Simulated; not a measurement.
# C₂H₆Cl₂Ti: single points with varied inputs

How do the results and run time of C₂H₆Cl₂Ti respond when the settings are drawn wide?

The runs use an electronic-structure code, Gaussian basis; the settings change from run to run.

## Step 1: The molecule

The structure was relaxed beforehand with PBE0-D4 in a triple-zeta def2 set.

SMILES `[CH3][Ti]([CH3])([Cl])[Cl]`, 11 atoms, charge 0, spin multiplicity 1.

Atoms are counted from 1 here; the program's logs count them from 0.

Bond lengths: C1–Ti2 2.034 Å, C1–H6 1.094 Å, C1–H7 1.095 Å, C1–H8 1.094 Å, Ti2–C3 2.034 Å, Ti2–Cl4 2.193 Å, Ti2–Cl5 2.193 Å, C3–H9 1.095 Å, C3–H10 1.094 Å, C3–H11 1.094 Å. Angles: Ti2–C1–H6 109.2°, Ti2–C1–H7 109.1°, Ti2–C1–H8 109.2°, H6–C1–H7 109.6°, H6–C1–H8 110.1°, H7–C1–H8 109.6°, C1–Ti2–C3 104.0°, C1–Ti2–Cl4 108.3°, C1–Ti2–Cl5 108.3°, C3–Ti2–Cl4 108.3°, C3–Ti2–Cl5 108.3°, Cl4–Ti2–Cl5 118.6°, Ti2–C3–H9 109.1°, Ti2–C3–H10 109.2°, Ti2–C3–H11 109.2°, H9–C3–H10 109.6°, H9–C3–H11 109.6°, H10–C3–H11 110.1°.

## Step 2: SVWN5/def2-mTZVP

Options: finite nuclei.

Input file in.yaml:

```yaml
crystal:
  periodic: [false, false, false]
  atoms:
    - {symbol: C, position_ang: [-1.618774, 0.229348, 0.241961]}
    - {symbol: Ti, position_ang: [0.218683, 0.553523, -0.568938]}
    - {symbol: C, position_ang: [1.411668, -0.814770, 0.349459]}
    - {symbol: Cl, position_ang: [0.125852, 0.064118, -2.704522]}
    - {symbol: Cl, position_ang: [0.888155, 2.557280, 0.019019]}
    - {symbol: H, position_ang: [-1.568476, 0.388592, 1.323589]}
    - {symbol: H, position_ang: [-2.334262, 0.930249, -0.199382]}
    - {symbol: H, position_ang: [-1.931046, -0.797485, 0.027693]}
    - {symbol: H, position_ang: [2.432851, -0.713030, -0.031074]}
    - {symbol: H, position_ang: [1.402474, -0.634155, 1.428854]}
    - {symbol: H, position_ang: [1.038175, -1.820669, 0.133841]}
basis:
  gaussian: {orbitals: def2-mTZVP, nuclear_model: gaussian}
hamiltonian: {xc: {name: SVWN5}}
```

Launch:

```bash
> dft run in.yaml --threads 4 --pin off --events-out ev --progress --plain --max-ram 11315MiB
```

The log of the run:

```text
Functional definition: SVWN5
  name "SVWN5"
  cite "Dirac, Proc. Camb. Phil. Soc. 26, 376 (1930) doi:10.1017/S0305004100016108"
  cite "Slater, Phys. Rev. 81, 385 (1951) doi:10.1103/PhysRev.81.385"
  cite "Vosko, Wilk & Nusair, Can. J. Phys. 58, 1200 (1980) doi:10.1139/p80-159"
  exchange = slater_x
  correlation = vwn5_c
1432 factors; their error is unknown
mean field evaluation 1: about -50158.7198 eV, gradient 9.7e1 eV
mean field evaluation 2: about -50070.4945 eV, gradient 1.8e2 eV
mean field evaluation 4: about -50154.3601 eV, gradient 1.3e2 eV
mean field evaluation 8: about -50180.8936 eV, gradient 4.0e-1 eV
mean field evaluation 16: about -50180.8288 eV, gradient 3.9e-3 eV
mean field -50180.82884971 eV, -1844.1114464393 hartree, gradient 2.7e-5 eV, S^2 0.000000; 0 other end points of the search recorded, 0 dependent functions left out
reference -50180.82889802 eV, -1844.1114482149 hartree; 37, 37 occupied and 96, 96 virtual orbitals, 1432 factors
Total energy: -50180.82889802 eV, -1844.1114482149 hartree
```

Run time: 0.55 s. Hardware: 4 threads of Intel Xeon 6975P-C, shared host.

## Step 3: wB97X/x2c-TZVPPall

Set apart from the defaults: multiplicity 3, a grid of angular degree 47, high accuracy, the search for lower states set to light.

in.yaml, as its differences from that of step 2:

```diff
@@ -15,3 +15,6 @@
 basis:
-  gaussian: {orbitals: def2-mTZVP, nuclear_model: gaussian}
-hamiltonian: {xc: {name: SVWN5}}
+  gaussian: {orbitals: x2c-TZVPPall, final_grid: {core_spheres: 20, valence_spheres: 16, degree: 47}}
+magnetization: {spin_polarized: true, initial_magnetization: 2}
+hamiltonian: {xc: {name: wB97X}}
+accuracy: high
+scf: {lower_state_search: light}
```

Same command.

The log of the run:

```text
Functional definition: wB97X
  name "wB97X"
  cite "Chai & Head-Gordon, J. Chem. Phys. 128, 084106 (2008) doi:10.1063/1.2834918"
  cite "Becke, J. Chem. Phys. 107, 8554 (1997) doi:10.1063/1.475007"
  parameter omega = 0.3/bohr
  parameter cx = 0.157706
  parameter cx1 = 0.726479
  parameter cx2 = 1.04760
  parameter cx3 = -5.70635
  parameter cx4 = 13.2794
  parameter css1 = -4.33879
  parameter css2 = 18.2308
  parameter css3 = -31.7430
  parameter css4 = 17.2901
  parameter cos1 = 2.37031
  parameter cos2 = -11.3995
  parameter cos3 = 6.58405
  parameter cos4 = -3.78132
  # The coefficients of nought are those of the uniform gas.
  exchange = spin_sum(e_x_unif_sr(omega)*poly(b97_u_x, 1 - cx, cx1, cx2, cx3, cx4)) + cx*exact_x_sr(omega)
      + exact_x_lr(omega)
  correlation = spin_sum(e_c_pw_same_spin*poly(b97_u_same, 1, css1, css2, css3, css4))
      + integral(e_c_pw_opposite_spin*poly(b97_u_opposite, 1, cos1, cos2, cos3, cos4))
5089 factors; integrals over basis functions are off by at most 1.6e-8 eV
607 factors; integrals over basis functions are off by at most 2.1e-9 eV
mean field evaluation 1: about -50527.0129 eV, gradient 2.9e1 eV
mean field evaluation 2: about -50529.0350 eV, gradient 2.2e1 eV
mean field evaluation 4: about -50531.0002 eV, gradient 2.1e0 eV
mean field evaluation 8: about -50531.1034 eV, gradient 2.1e-1 eV
mean field evaluation 16: about -50531.1042 eV, gradient 3.0e-3 eV
mean field evaluation 32: about -50531.1050 eV, gradient 2.0e-1 eV
mean field evaluation 64: about -50531.1066 eV, gradient 1.6e-6 eV
mean field evaluation 96: about -50531.0408 eV, gradient 3.2e-1 eV
mean field -50531.10658643 eV, -1856.9839158373 hartree, gradient 6.8e-8 eV, S^2 2.011602; 12 other end points of the search recorded, 0 dependent functions left out
reference -50531.10658239 eV, -1856.9839156885 hartree; 38, 36 occupied and 256, 258 virtual orbitals, 5089 factors
Total energy: -50531.10658239 eV, -1856.9839156885 hartree
Relativity: scalar
```

It took 2.4 min on 4 threads of Intel Xeon 6975P-C, shared host; peak memory 3.9 GiB.

⟨S²⟩ 2.012.

## Step 4: PBE0-DH/aug-pcseg-2

in.yaml, as its differences from that of step 3:

```diff
@@ -15,6 +15,3 @@
 basis:
-  gaussian: {orbitals: x2c-TZVPPall, final_grid: {core_spheres: 20, valence_spheres: 16, degree: 47}}
-magnetization: {spin_polarized: true, initial_magnetization: 2}
-hamiltonian: {xc: {name: wB97X}}
-accuracy: high
-scf: {lower_state_search: light}
+  gaussian: {orbitals: aug-pcseg-2}
+hamiltonian: {xc: {name: PBE0-DH}}
```

Launched as before.

The log of the run:

```text
Functional definition: PBE0-DH
  name "PBE0-DH"
  cite "Brémond & Adamo, J. Chem. Phys. 135, 024106 (2011) doi:10.1063/1.3604569"
  cite "Perdew, Burke & Ernzerhof, Phys. Rev. Lett. 77, 3865 (1996) doi:10.1103/PhysRevLett.77.3865"
  parameter a = 1/2
  parameter c = 1/8
  exchange = (1 - a)*pbe_x + a*exact_x
  correlation = (1 - c)*pbe_c + c*(mp2_os + mp2_ss)
2610 factors; integrals over basis functions are off by at most 1.2e-3 eV
mean field evaluation 1: about -50304.3304 eV, gradient 6.9e1 eV
mean field evaluation 2: about -50304.3946 eV, gradient 6.9e1 eV
mean field evaluation 4: about -50313.0827 eV, gradient 3.0e1 eV
mean field evaluation 8: about -50315.1972 eV, gradient 5.1e-1 eV
mean field evaluation 16: about -50315.2022 eV, gradient 8.9e-4 eV
mean field -50315.20223638 eV, -1849.0495773179 hartree, gradient 3.2e-6 eV, S^2 0.000000; 0 other end points of the search recorded, 0 dependent functions left out
17 core orbitals not correlated: weight in the atoms' cores, before any rotation towards them, 1.000 or more for the frozen orbitals, at most 0.000 for the correlated occupied ones
reference -50315.20227805 eV, -1849.0495788492 hartree; 20, 20 occupied and 374, 374 virtual orbitals, 2610 factors
second order -40.69011333 eV of doubles, -0.00000000 eV of singles
Total energy: -50320.28854221 eV, -1849.2364956097 hartree
```

Run time: 17 s. Hardware: 4 threads of Intel Xeon 6975P-C, shared host; peak memory 2.7 GiB.

## Step 5: wB97X-V/aug-pcseg-2

Set apart from the defaults: charge +1, multiplicity 2, atoms shaken by 0.08 Å.

Input file in.yaml:

```yaml
crystal:
  periodic: [false, false, false]
  atoms:
    - {symbol: C, position_ang: [-1.595751, 0.251337, 0.241020]}
    - {symbol: Ti, position_ang: [0.174205, 0.509184, -0.565166]}
    - {symbol: C, position_ang: [1.395876, -0.853205, 0.391545]}
    - {symbol: Cl, position_ang: [0.076640, 0.042114, -2.725709]}
    - {symbol: Cl, position_ang: [1.063756, 2.570713, 0.006753]}
    - {symbol: H, position_ang: [-1.674847, 0.330506, 1.356693]}
    - {symbol: H, position_ang: [-2.481421, 0.945069, -0.265885]}
    - {symbol: H, position_ang: [-1.972019, -0.840422, 0.112482]}
    - {symbol: H, position_ang: [2.358993, -0.814863, 0.021795]}
    - {symbol: H, position_ang: [1.384340, -0.669583, 1.430874]}
    - {symbol: H, position_ang: [0.972465, -1.761501, 0.084390]}
basis:
  gaussian: {orbitals: aug-pcseg-2}
total_charge: 1
magnetization: {spin_polarized: true, initial_magnetization: 1}
hamiltonian: {xc: {name: wB97X-V}}
output: {forces: true}
```

The command is unchanged.

The log of the run:

```text
Functional definition: wB97X-V
  name "wB97X-V"
  cite "Mardirossian & Head-Gordon, Phys. Chem. Chem. Phys. 16, 9904 (2014) doi:10.1039/C3CP54374A"
  cite "Becke, J. Chem. Phys. 107, 8554 (1997) doi:10.1063/1.475007"
  cite "Vydrov & Van Voorhis, J. Chem. Phys. 133, 244103 (2010) doi:10.1063/1.3521275"
  parameter omega = 0.3/bohr
  parameter cx = 0.167
  parameter cx1 = 0.603
  parameter cx2 = 1.194
  parameter css0 = 0.556
  parameter css1 = -0.257
  parameter cos0 = 1.219
  parameter cos1 = -1.850
  parameter b = 6.0
  parameter c = 0.01
  exchange = spin_sum(e_x_unif_sr(omega)*poly(b97_u_x, 1 - cx, cx1, cx2)) + cx*exact_x_sr(omega) + exact_x_lr(omega)
  correlation = spin_sum(e_c_pw_same_spin*poly(b97_u_same, css0, css1))
      + integral(e_c_pw_opposite_spin*poly(b97_u_opposite, cos0, cos1)) + vv10(b, c)
1976 factors; their error is unknown
742 factors; integrals over basis functions are off by at most 2.1e-5 eV
mean field evaluation 1: about -50305.6786 eV, gradient 5.3e1 eV
mean field evaluation 2: about -50284.4036 eV, gradient 9.8e1 eV
mean field evaluation 4: about -50318.3063 eV, gradient 9.7e0 eV
mean field evaluation 8: about -50318.8722 eV, gradient 1.2e0 eV
mean field evaluation 16: about -50319.5348 eV, gradient 1.4e-2 eV
mean field evaluation 32: about -50318.1318 eV, gradient 1.3e1 eV
mean field -50319.65401920 eV, -1849.2131773189 hartree, gradient 1.1e-5 eV, S^2 0.753311; 4 other end points of the search recorded, 0 dependent functions left out
the calculation of the forces begins
reference -50319.65401560 eV, -1849.2131771866 hartree; 37, 36 occupied and 374, 375 virtual orbitals, 1976 factors
Total energy: -50319.65401560 eV, -1849.2131771866 hartree
Atom 0 at    -1.595751     0.251337     0.241020 Å, force    -3.648805    -0.476402    -0.053139 eV/Å
Atom 1 at     0.174205     0.509184    -0.565166 Å, force    -0.546936     3.631938    -2.056788 eV/Å
Atom 2 at     1.395876    -0.853205     0.391545 Å, force     1.645839    -2.175107     1.991306 eV/Å
Atom 3 at     0.076640     0.042114    -2.725709 Å, force     0.039101     0.256203     1.494277 eV/Å
Atom 4 at     1.063756     2.570713     0.006753 Å, force    -0.995545    -2.336409    -0.558374 eV/Å
Atom 5 at    -1.674847     0.330506     1.356693 Å, force     0.435018     0.593392    -0.693837 eV/Å
Atom 6 at    -2.481421     0.945069    -0.265885 Å, force     2.449597    -1.546880     1.173194 eV/Å
Atom 7 at    -1.972019    -0.840422     0.112482 Å, force     0.782154     1.411013    -0.427948 eV/Å
Atom 8 at     2.358993    -0.814863     0.021795 Å, force     2.222914     0.991552    -1.353349 eV/Å
Atom 9 at     1.384340    -0.669583     1.430874 Å, force    -0.648764     0.898503     1.362502 eV/Å
Atom 10 at     0.972465    -1.761501     0.084390 Å, force    -1.734572    -1.247804    -0.877844 eV/Å
Dipole moment:     0.027694    -1.120405     0.818024 e Å
```

Wall time 91 s (4 threads of Intel Xeon 6975P-C, shared host); peak memory 4.7 GiB.

Largest force 4.210 eV/Å, ⟨S²⟩ 0.753.

(Continued in part 2 of 2.)
